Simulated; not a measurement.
A run of the program:

The input input.yaml:

```yaml
crystal:
  lattice:
    - [2.6252191426, 0.0, 0.0]
    - [-1.3126095713, 2.273506468, 0.0]
    - [0.0, 0.0, 4.06550715]
  atoms:
    - { symbol: Ru, position: [0.3333333333, 0.6666666667, 0.0], spin: 0.999, spin_axis: [0.577, 0.577, 0.577] }
    - { symbol: Mn, position: [0.6666666667, 0.3333333333, 0.5], spin: 3.999, spin_axis: [2.309, 2.309, 2.309] }
hamiltonian:
  xc: pbesol
  pseudopotentials: { kind: paw_fr }
magnetization:
  noncollinear: true
  spin_orbit: true
kpoints:
  mp_grid: { grid: [12, 12, 7] }
  band_path:
    path:
      - [[0.0, 0.0, 0.0], [0.5, 0.0, 0.0], [0.3333333333, 0.3333333333, 0.0], [0.0, 0.0, 0.0], [0.0, 0.0, 0.5], [0.5, 0.0, 0.5], [0.3333333333, 0.3333333333, 0.5], [0.0, 0.0, 0.5]]
      - [[0.5, 0.0, 0.5], [0.5, 0.0, 0.0]]
      - [[0.3333333333, 0.3333333333, 0.0], [0.3333333333, 0.3333333333, 0.5]]
    npoints: 14
scf:
  occupations: { method: fermi_dirac, width: 0.05 }
  n_extra_bands: 6
output:
  forces: true
  stress: true
  eigenvalues: true
  fatbands: false
  write_density: true
  write_potential: true
  elf: true
  volumetric_format: npy
```

Potentials or basis: built-in PAW.

Command:

```console
$ dft run input.yaml --threads 2 --pin off --max-ram 5632MiB --backend cpu --events-out ev --progress --plain --runs-dir out
```

Hardware: 2 threads of Intel(R) Xeon(R) 6975P-C (Granite Rapids), with other jobs on the host.

**Question.** How long does it take, and how much memory?

**Answer.** It took 3.8 min on 2 threads of Intel(R) Xeon(R) 6975P-C (Granite Rapids), with other jobs on the host, peak memory 1.7 GiB. Counts: scf iterations 27, plane waves 487, k points 1008, bands 37.
